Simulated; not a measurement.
# SiGe3H10 (singlet): relaxing a cheap start

Aim: relax a generated start of SiGe3H10 (singlet) and see which bonds hold.

Program: an electronic-structure code, Gaussian basis. Level of theory: RKS PBE0/def2-SVP. These are calculated values, not measurements.

2 further runs of the same task are left out: 2 that didn't finish.

## (1) Where the work starts

14 atoms, charge 0, spin multiplicity 1.

Atoms are counted from 1 here; the program's logs count them from 0.

Bond lengths: Si1–Ge2 2.347 Å, Si1–H5 1.463 Å, Si1–H6 1.464 Å, Si1–H7 1.465 Å, Ge2–Ge3 2.403 Å, Ge2–H8 1.517 Å, Ge2–H9 1.517 Å, Ge3–Ge4 2.379 Å, Ge3–H10 1.516 Å, Ge3–H11 1.517 Å, Ge4–H12 1.502 Å, Ge4–H13 1.504 Å, Ge4–H14 1.500 Å. Angles: Ge2–Si1–H5 110.7°, Ge2–Si1–H6 109.9°, Ge2–Si1–H7 109.4°, H5–Si1–H6 109.1°, H5–Si1–H7 109.1°, H6–Si1–H7 108.7°, Si1–Ge2–Ge3 118.5°, Si1–Ge2–H8 111.6°, Si1–Ge2–H9 113.2°, Ge3–Ge2–H8 105.6°, Ge3–Ge2–H9 106.1°, H8–Ge2–H9 100.0°, Ge2–Ge3–Ge4 116.5°, Ge2–Ge3–H10 112.0°, Ge2–Ge3–H11 110.8°, Ge4–Ge3–H10 108.1°, Ge4–Ge3–H11 107.2°, H10–Ge3–H11 101.1° and more.

The start is a generated structure. Sticks and bond lists go by distance. No spin-orbit coupling is included. 

## (2) The run

in.yaml reads:

```yaml
crystal:
  periodic: [false, false, false]
  atoms:
    - {symbol: Si, position_ang: [1.235640, 2.006090, -1.150820]}
    - {symbol: Ge, position_ang: [0.024760, 0.048970, -1.612660]}
    - {symbol: Ge, position_ang: [-1.303470, -0.917940, 0.140770]}
    - {symbol: Ge, position_ang: [-0.220450, -1.247120, 2.233040]}
    - {symbol: H, position_ang: [1.989660, 2.437170, -2.327750]}
    - {symbol: H, position_ang: [0.320550, 3.076570, -0.750140]}
    - {symbol: H, position_ang: [2.169490, 1.751840, -0.051360]}
    - {symbol: H, position_ang: [0.929690, -1.066500, -2.101710]}
    - {symbol: H, position_ang: [-0.895360, 0.185080, -2.811220]}
    - {symbol: H, position_ang: [-1.926980, -2.234290, -0.279030]}
    - {symbol: H, position_ang: [-2.539780, -0.079210, 0.403590]}
    - {symbol: H, position_ang: [0.993150, -2.129610, 2.161400]}
    - {symbol: H, position_ang: [0.296470, 0.027620, 2.840500]}
    - {symbol: H, position_ang: [-1.073380, -1.858680, 3.305380]}
basis:
  gaussian: {orbitals: def2-SVP}
hamiltonian: {xc: pbe0}
relax: {f_tol: 0.01, max_steps: 150}
```

The run is started by

```sh
dft run in.yaml --threads 2 --pin off --events-out ev --progress --plain --max-ram 34560MiB --backend cuda --devices 0, --max-vram 37GiB
```

Log:

```text
Functional definition: PBE0
  name "PBE0"
  cite "Adamo & Barone, J. Chem. Phys. 110, 6158 (1999) doi:10.1063/1.478522"
  cite "Perdew, Burke & Ernzerhof, Phys. Rev. Lett. 77, 3865 (1996) doi:10.1103/PhysRevLett.77.3865"
  parent pbe
  parameter a = 0.25
  parameter kappa = 0.804
  parameter beta = 0.06672455060314922
  exchange = (1 - a)*pbe_x(kappa = kappa, mu = beta*pi^2/3) + a*exact_x
  correlation = pbe_c(beta = beta)
1740 factors; integrals over basis functions are off by at most 3.6e-4 eV
mean field evaluation 1: about -177545.9643 eV, gradient 2.3e1 eV
mean field evaluation 2: about -177546.3070 eV, gradient 2.0e1 eV
mean field evaluation 4: about -177546.6848 eV, gradient 3.9e-1 eV
mean field evaluation 8: about -177546.6820 eV, gradient 2.6e-2 eV
mean field -177546.68200914 eV, -6524.7202183726 hartree, gradient 6.1e-5 eV, S^2 0.000000; 0 other end points of the search recorded, 0 dependent functions left out
the calculation of the forces begins
reference -177546.68204738 eV, -6524.7202197776 hartree; 60, 60 occupied and 104, 104 virtual orbitals, 1740 factors
relax step   1: F+E_penalty+E_count = -177546.68200914 eV  Δ(F+E_penalty+E_count) = +0.000e0 eV  max|allowed force component| = 7.659e-1 eV/Å  Δτ_max = 0.0000 Å  (23 SCF iters, accepted)
these checks for a lower state are left out or cut short: starts, cluster_reference, orbital_swaps, neighbouring_geometries, increment
1740 factors; integrals over basis functions are off by at most 3.9e-4 eV
mean field evaluation 16: about -177546.8822 eV, gradient 1.2e-1 eV
mean field -177546.88415002 eV, -6524.7276469129 hartree, gradient 1.6e-5 eV, S^2 0.000000; 0 other end points of the search recorded, 0 dependent functions left out
the calculation of the forces begins
reference -177546.88418806 eV, -6524.7276483108 hartree; 60, 60 occupied and 104, 104 virtual orbitals, 1740 factors
relax step   2: F+E_penalty+E_count = -177546.88415002 eV  Δ(F+E_penalty+E_count) = -2.021e-1 eV  max|allowed force component| = 2.290e-1 eV/Å  Δτ_max = 0.1353 Å  (27 SCF iters, accepted)
these checks for a lower state are left out or cut short: starts, cluster_reference, orbital_swaps, neighbouring_geometries, increment
1740 factors; integrals over basis functions are off by at most 4.0e-4 eV
mean field -177546.90901780 eV, -6524.7285607870 hartree, gradient 4.6e-5 eV, S^2 0.000000; 0 other end points of the search recorded, 0 dependent functions left out
the calculation of the forces begins
reference -177546.90905610 eV, -6524.7285621943 hartree; 60, 60 occupied and 104, 104 virtual orbitals, 1740 factors
relax step   3: F+E_penalty+E_count = -177546.90901780 eV  Δ(F+E_penalty+E_count) = -2.487e-2 eV  max|allowed force component| = 6.708e-2 eV/Å  Δτ_max = 0.0839 Å  (24 SCF iters, accepted)
these checks for a lower state are left out or cut short: starts, cluster_reference, orbital_swaps, neighbouring_geometries, increment
1740 factors; integrals over basis functions are off by at most 4.0e-4 eV
mean field -177546.91588330 eV, -6524.7288130894 hartree, gradient 4.7e-5 eV, S^2 0.000000; 0 other end points of the search recorded, 0 dependent functions left out
the calculation of the forces begins
reference -177546.91592138 eV, -6524.7288144887 hartree; 60, 60 occupied and 104, 104 virtual orbitals, 1740 factors
relax step   4: F+E_penalty+E_count = -177546.91588330 eV  Δ(F+E_penalty+E_count) = -6.865e-3 eV  max|allowed force component| = 1.945e-2 eV/Å  Δτ_max = 0.0628 Å  (24 SCF iters, accepted)
these checks for a lower state are left out or cut short: starts, cluster_reference, orbital_swaps, neighbouring_geometries, increment
1740 factors; integrals over basis functions are off by at most 4.1e-4 eV
mean field evaluation 32: about -177546.8983 eV, gradient 3.0e0 eV
mean field -177546.91952612 eV, -6524.7289469606 hartree, gradient 4.7e-5 eV, S^2 0.000000; 0 other end points of the search recorded, 0 dependent functions left out
the calculation of the forces begins
reference -177546.91956385 eV, -6524.7289483472 hartree; 60, 60 occupied and 104, 104 virtual orbitals, 1740 factors
relax step   5: F+E_penalty+E_count = -177546.91952612 eV  Δ(F+E_penalty+E_count) = -3.643e-3 eV  max|allowed force component| = 4.725e-2 eV/Å  Δτ_max = 0.0902 Å  (23 SCF iters, accepted)
these checks for a lower state are left out or cut short: starts, cluster_reference, orbital_swaps, neighbouring_geometries, increment
1740 factors; integrals over basis functions are off by at most 4.0e-4 eV
mean field -177546.92051061 eV, -6524.7289831398 hartree, gradient 5.7e-5 eV, S^2 0.000000; 0 other end points of the search recorded, 0 dependent functions left out
the calculation of the forces begins
reference -177546.92054823 eV, -6524.7289845225 hartree; 60, 60 occupied and 104, 104 virtual orbitals, 1740 factors
relax step   6: F+E_penalty+E_count = -177546.92051061 eV  Δ(F+E_penalty+E_count) = -9.845e-4 eV  max|allowed force component| = 3.208e-2 eV/Å  Δτ_max = 0.0357 Å  (23 SCF iters, accepted)
these checks for a lower state are left out or cut short: starts, cluster_reference, orbital_swaps, neighbouring_geometries, increment
1740 factors; integrals over basis functions are off by at most 4.0e-4 eV
mean field -177546.92096473 eV, -6524.7289998285 hartree, gradient 5.5e-5 eV, S^2 0.000000; 0 other end points of the search recorded, 0 dependent functions left out
the calculation of the forces begins
reference -177546.92100228 eV, -6524.7290012084 hartree; 60, 60 occupied and 104, 104 virtual orbitals, 1740 factors
relax step   7: F+E_penalty+E_count = -177546.92096473 eV  Δ(F+E_penalty+E_count) = -4.541e-4 eV  max|allowed force component| = 1.973e-2 eV/Å  Δτ_max = 0.0274 Å  (24 SCF iters, accepted)
these checks for a lower state are left out or cut short: starts, cluster_reference, orbital_swaps, neighbouring_geometries, increment
1740 factors; integrals over basis functions are off by at most 4.0e-4 eV
mean field -177546.92110858 eV, -6524.7290051150 hartree, gradient 1.1e-5 eV, S^2 0.000000; 0 other end points of the search recorded, 0 dependent functions left out
the calculation of the forces begins
reference -177546.92114615 eV, -6524.7290064955 hartree; 60, 60 occupied and 104, 104 virtual orbitals, 1740 factors
relax step   8: F+E_penalty+E_count = -177546.92110858 eV  Δ(F+E_penalty+E_count) = -1.439e-4 eV  max|allowed force component| = 1.124e-2 eV/Å  Δτ_max = 0.0102 Å  (22 SCF iters, accepted)
these checks for a lower state are left out or cut short: starts, cluster_reference, orbital_swaps, neighbouring_geometries, increment
1740 factors; integrals over basis functions are off by at most 4.0e-4 eV
mean field -177546.92130391 eV, -6524.7290122929 hartree, gradient 5.5e-5 eV, S^2 0.000000; 0 other end points of the search recorded, 0 dependent functions left out
the calculation of the forces begins
reference -177546.92134146 eV, -6524.7290136730 hartree; 60, 60 occupied and 104, 104 virtual orbitals, 1740 factors
relax step   9: F+E_penalty+E_count = -177546.92130391 eV  Δ(F+E_penalty+E_count) = -1.953e-4 eV  max|allowed force component| = 2.087e-3 eV/Å  Δτ_max = 0.0196 Å  (24 SCF iters, accepted)
these checks for a lower state are left out or cut short: starts, cluster_reference, orbital_swaps, neighbouring_geometries, increment
1740 factors; integrals over basis functions are off by at most 4.0e-4 eV
mean field -177546.92148656 eV, -6524.7290190053 hartree, gradient 5.7e-5 eV, S^2 0.000000; 0 other end points of the search recorded, 0 dependent functions left out
the calculation of the forces begins
reference -177546.92152406 eV, -6524.7290203835 hartree; 60, 60 occupied and 104, 104 virtual orbitals, 1740 factors
relax step  10: F+E_penalty+E_count = -177546.92148656 eV  Δ(F+E_penalty+E_count) = -1.827e-4 eV  max|allowed force component| = 1.507e-2 eV/Å  Δτ_max = 0.0466 Å  (23 SCF iters, accepted)
these checks for a lower state are left out or cut short: starts, cluster_reference, orbital_swaps, neighbouring_geometries, increment
1740 factors; integrals over basis functions are off by at most 4.0e-4 eV
mean field evaluation 64: about -177546.9212 eV, gradient 3.7e-1 eV
mean field -177546.92154997 eV, -6524.7290213357 hartree, gradient 8.0e-6 eV, S^2 0.000000; 0 other end points of the search recorded, 0 dependent functions left out
the calculation of the forces begins
reference -177546.92158746 eV, -6524.7290227133 hartree; 60, 60 occupied and 104, 104 virtual orbitals, 1740 factors
relax step  11: F+E_penalty+E_count = -177546.92154997 eV  Δ(F+E_penalty+E_count) = -6.341e-5 eV  max|allowed force component| = 1.554e-2 eV/Å  Δτ_max = 0.0137 Å  (22 SCF iters, accepted)
these checks for a lower state are left out or cut short: starts, cluster_reference, orbital_swaps, neighbouring_geometries, increment
1740 factors; integrals over basis functions are off by at most 4.0e-4 eV
mean field -177546.92171890 eV, -6524.7290275437 hartree, gradient 5.6e-5 eV, S^2 0.000000; 0 other end points of the search recorded, 0 dependent functions left out
the calculation of the forces begins
reference -177546.92175633 eV, -6524.7290289190 hartree; 60, 60 occupied and 104, 104 virtual orbitals, 1740 factors
relax step  12: F+E_penalty+E_count = -177546.92171890 eV  Δ(F+E_penalty+E_count) = -1.689e-4 eV  max|allowed force component| = 2.270e-2 eV/Å  Δτ_max = 0.0508 Å  (23 SCF iters, accepted)
these checks for a lower state are left out or cut short: starts, cluster_reference, orbital_swaps, neighbouring_geometries, increment
1740 factors; integrals over basis functions are off by at most 3.9e-4 eV
mean field -177546.92177009 eV, -6524.7290294248 hartree, gradient 5.5e-5 eV, S^2 0.000000; 0 other end points of the search recorded, 0 dependent functions left out
the calculation of the forces begins
reference -177546.92180748 eV, -6524.7290307989 hartree; 60, 60 occupied and 104, 104 virtual orbitals, 1740 factors
relax step  13: F+E_penalty+E_count = -177546.92177009 eV  Δ(F+E_penalty+E_count) = -5.119e-5 eV  max|allowed force component| = 2.553e-2 eV/Å  Δτ_max = 0.0325 Å  (22 SCF iters, accepted)
these checks for a lower state are left out or cut short: starts, cluster_reference, orbital_swaps, neighbouring_geometries, increment
1740 factors; integrals over basis functions are off by at most 3.9e-4 eV
mean field -177546.92182071 eV, -6524.7290312852 hartree, gradient 1.2e-5 eV, S^2 0.000000; 0 other end points of the search recorded, 0 dependent functions left out
the calculation of the forces begins
reference -177546.92185810 eV, -6524.7290326591 hartree; 60, 60 occupied and 104, 104 virtual orbitals, 1740 factors
relax step  14: F+E_penalty+E_count = -177546.92182071 eV  Δ(F+E_penalty+E_count) = -5.062e-5 eV  max|allowed force component| = 2.286e-2 eV/Å  Δτ_max = 0.0165 Å  (22 SCF iters, accepted)
these checks for a lower state are left out or cut short: starts, cluster_reference, orbital_swaps, neighbouring_geometries, increment
1740 factors; integrals over basis functions are off by at most 3.9e-4 eV
mean field -177546.92190348 eV, -6524.7290343269 hartree, gradient 9.5e-6 eV, S^2 0.000000; 0 other end points of the search recorded, 0 dependent functions left out
the calculation of the forces begins
reference -177546.92194087 eV, -6524.7290357011 hartree; 60, 60 occupied and 104, 104 virtual orbitals, 1740 factors
relax step  15: F+E_penalty+E_count = -177546.92190348 eV  Δ(F+E_penalty+E_count) = -8.277e-5 eV  max|allowed force component| = 1.495e-2 eV/Å  Δτ_max = 0.0072 Å  (22 SCF iters, accepted)
these checks for a lower state are left out or cut short: starts, cluster_reference, orbital_swaps, neighbouring_geometries, increment
1740 factors; integrals over basis functions are off by at most 3.9e-4 eV
mean field -177546.92194073 eV, -6524.7290356957 hartree, gradient 4.7e-5 eV, S^2 0.000000; 0 other end points of the search recorded, 0 dependent functions left out
the calculation of the forces begins
reference -177546.92197812 eV, -6524.7290370700 hartree; 60, 60 occupied and 104, 104 virtual orbitals, 1740 factors
relax step  16: F+E_penalty+E_count = -177546.92194073 eV  Δ(F+E_penalty+E_count) = -3.725e-5 eV  max|allowed force component| = 7.430e-3 eV/Å  Δτ_max = 0.0035 Å  (19 SCF iters, accepted)
these checks for a lower state are left out or cut short: starts, cluster_reference, orbital_swaps, neighbouring_geometries, increment
1740 factors; integrals over basis functions are off by at most 3.9e-4 eV
mean field evaluation 96: about -177546.9214 eV, gradient 4.7e-1 eV
mean field -177546.92198364 eV, -6524.7290372726 hartree, gradient 1.2e-5 eV, S^2 0.000000; 0 other end points of the search recorded, 0 dependent functions left out
the calculation of the forces begins
reference -177546.92202102 eV, -6524.7290386465 hartree; 60, 60 occupied and 104, 104 virtual orbitals, 1740 factors
relax step  17: F+E_penalty+E_count = -177546.92198364 eV  Δ(F+E_penalty+E_count) = -4.291e-5 eV  max|allowed force component| = 5.470e-3 eV/Å  Δτ_max = 0.0173 Å  (22 SCF iters, accepted)
these checks for a lower state are left out or cut short: starts, cluster_reference, orbital_swaps, neighbouring_geometries, increment
1740 factors; integrals over basis functions are off by at most 3.9e-4 eV
mean field -177546.92202262 eV, -6524.7290387051 hartree, gradient 5.6e-5 eV, S^2 0.000000; 0 other end points of the search recorded, 0 dependent functions left out
the calculation of the forces begins
reference -177546.92206000 eV, -6524.7290400789 hartree; 60, 60 occupied and 104, 104 virtual orbitals, 1740 factors
relax step  18: F+E_penalty+E_count = -177546.92202262 eV  Δ(F+E_penalty+E_count) = -3.898e-5 eV  max|allowed force component| = 7.445e-3 eV/Å  Δτ_max = 0.0281 Å  (24 SCF iters, accepted)
1740 factors; integrals over basis functions are off by at most 3.9e-4 eV
mean field -177546.92202262 eV, -6524.7290387051 hartree, gradient 5.6e-5 eV, S^2 0.000000; 1 other end points of the search recorded, 0 dependent functions left out
the calculation of the forces begins
reference -177546.92206000 eV, -6524.7290400789 hartree; 60, 60 occupied and 104, 104 virtual orbitals, 1740 factors
Total energy: -177546.92206000 eV, -6524.7290400789 hartree
Atom 0 at     1.109325     1.977409    -1.075343 Å, force    -0.001200    -0.000781     0.001784 eV/Å
Atom 1 at     0.057932    -0.085590    -1.648061 Å, force    -0.002615     0.005087     0.002001 eV/Å
Atom 2 at    -1.375886    -0.860017     0.156919 Å, force    -0.003195     0.007426     0.000160 eV/Å
Atom 3 at    -0.110041    -1.256417     2.189409 Å, force    -0.007445    -0.004110    -0.006857 eV/Å
Atom 4 at     1.989176     2.455966    -2.185206 Å, force    -0.000182    -0.000572    -0.000109 eV/Å
Atom 5 at     0.068614     3.015164    -0.800838 Å, force     0.001323    -0.001059     0.000046 eV/Å
Atom 6 at     1.940030     1.795005     0.154691 Å, force    -0.001031     0.000923    -0.002027 eV/Å
Atom 7 at     1.132921    -1.155772    -1.930503 Å, force     0.002736    -0.003793     0.000601 eV/Å
Atom 8 at    -0.778157     0.090999    -2.933136 Å, force     0.000164    -0.001022    -0.000701 eV/Å
Atom 9 at    -2.094549    -2.158904    -0.264679 Å, force     0.001129     0.000637    -0.000062 eV/Å
Atom 10 at    -2.456487     0.207320     0.432561 Å, force     0.003554    -0.004379    -0.001308 eV/Å
Atom 11 at     0.968650    -2.326987     1.942075 Å, force     0.004510    -0.003602    -0.001364 eV/Å
Atom 12 at     0.584178     0.041825     2.641003 Å, force     0.003241     0.006739     0.002389 eV/Å
Atom 13 at    -1.035715    -1.740012     3.321098 Å, force    -0.000990    -0.001494     0.005449 eV/Å
Dipole moment:    -0.003467    -0.003929    -0.007051 e Å
```

Wall time 17 s (1 × NVIDIA H100 80GB HBM3 with 2 threads of AMD EPYC 7R13 (Zen 3), shared host); peak host memory 0.96 GiB.

The steps of the relaxation:

```
step  energy from step 1 (eV)  largest force component (eV/Å)
   1                   0.0000                          0.7659
   2                  -0.2021                          0.2290
   3                  -0.2270                          0.0671
   4                  -0.2339                          0.0194
   5                  -0.2375                          0.0472
   6                  -0.2385                          0.0321
   7                  -0.2390                          0.0197
   8                  -0.2391                          0.0112
   9                  -0.2393                          0.0021
  10                  -0.2395                          0.0151
  11                  -0.2395                          0.0155
  12                  -0.2397                          0.0227
  13                  -0.2398                          0.0255
  14                  -0.2398                          0.0229
  15                  -0.2399                          0.0149
  16                  -0.2399                          0.0074
  17                  -0.2400                          0.0055
  18                  -0.2400                          0.0074
```

The force was under the threshold of 0.01 eV/Å already at step 9, but the program went on to step 18.

Distances of close pairs at the start and the end, largest changes first:

```
   bond  before (Å)  after (Å)  change (Å)
Ge3–Ge4       2.379      2.427      +0.048
Ge4–H14       1.500      1.540      +0.039
Si1–Ge2       2.347      2.385      +0.038
Ge4–H12       1.502      1.540      +0.038
Ge4–H13       1.504      1.540      +0.036
 Si1–H5       1.463      1.495      +0.032
 Si1–H6       1.464      1.495      +0.031
 Si1–H7       1.465      1.495      +0.031
```

Mulliken charges at the end point, from the report:

Si1 0.17; Ge2 0.03; Ge3 0.07; Ge4 0.14; H5 -0.04; H6 -0.05; H7 -0.05; H8 -0.04; H9 -0.03; H10 -0.03; H11 -0.04; H12 -0.05; H13 -0.05; H14 -0.04

At the end: Bond lengths: Si1–Ge2 2.385 Å, Si1–H5 1.495 Å, Si1–H6 1.495 Å, Si1–H7 1.495 Å, Ge2–Ge3 2.432 Å, Ge2–H8 1.543 Å, Ge2–H9 1.543 Å, Ge3–Ge4 2.427 Å, Ge3–H10 1.543 Å, Ge3–H11 1.544 Å, Ge4–H12 1.540 Å, Ge4–H13 1.540 Å, Ge4–H14 1.540 Å. Angles: Ge2–Si1–H5 111.0°, Ge2–Si1–H6 109.7°, Ge2–Si1–H7 109.7°, H5–Si1–H6 108.9°, H5–Si1–H7 108.8°, H6–Si1–H7 108.7°, Si1–Ge2–Ge3 110.9°, Si1–Ge2–H8 109.7°, Si1–Ge2–H9 109.9°, Ge3–Ge2–H8 109.0°, Ge3–Ge2–H9 109.6°, H8–Ge2–H9 107.7°, Ge2–Ge3–Ge4 111.5°, Ge2–Ge3–H10 109.9°, Ge2–Ge3–H11 109.0°, Ge4–Ge3–H10 109.5°, Ge4–Ge3–H11 109.2°, H10–Ge3–H11 107.7° and more.

## (3) Summary of results

| quantity | value |
| --- | --- |
| steps | 18 |
| energy gained | 0.240 eV |
| shift from the start (rms) | 0.227 Å |
| total energy | -177546.9221 eV |
| dipole moment | 0.04 D |

**Reading.** The bonds of the start are those of the end. Ge3–Ge4 went from 2.379 to 2.427 Å. No vibrations were run, so this is a stationary point, not a proven minimum, and this spin need not be the ground state's.
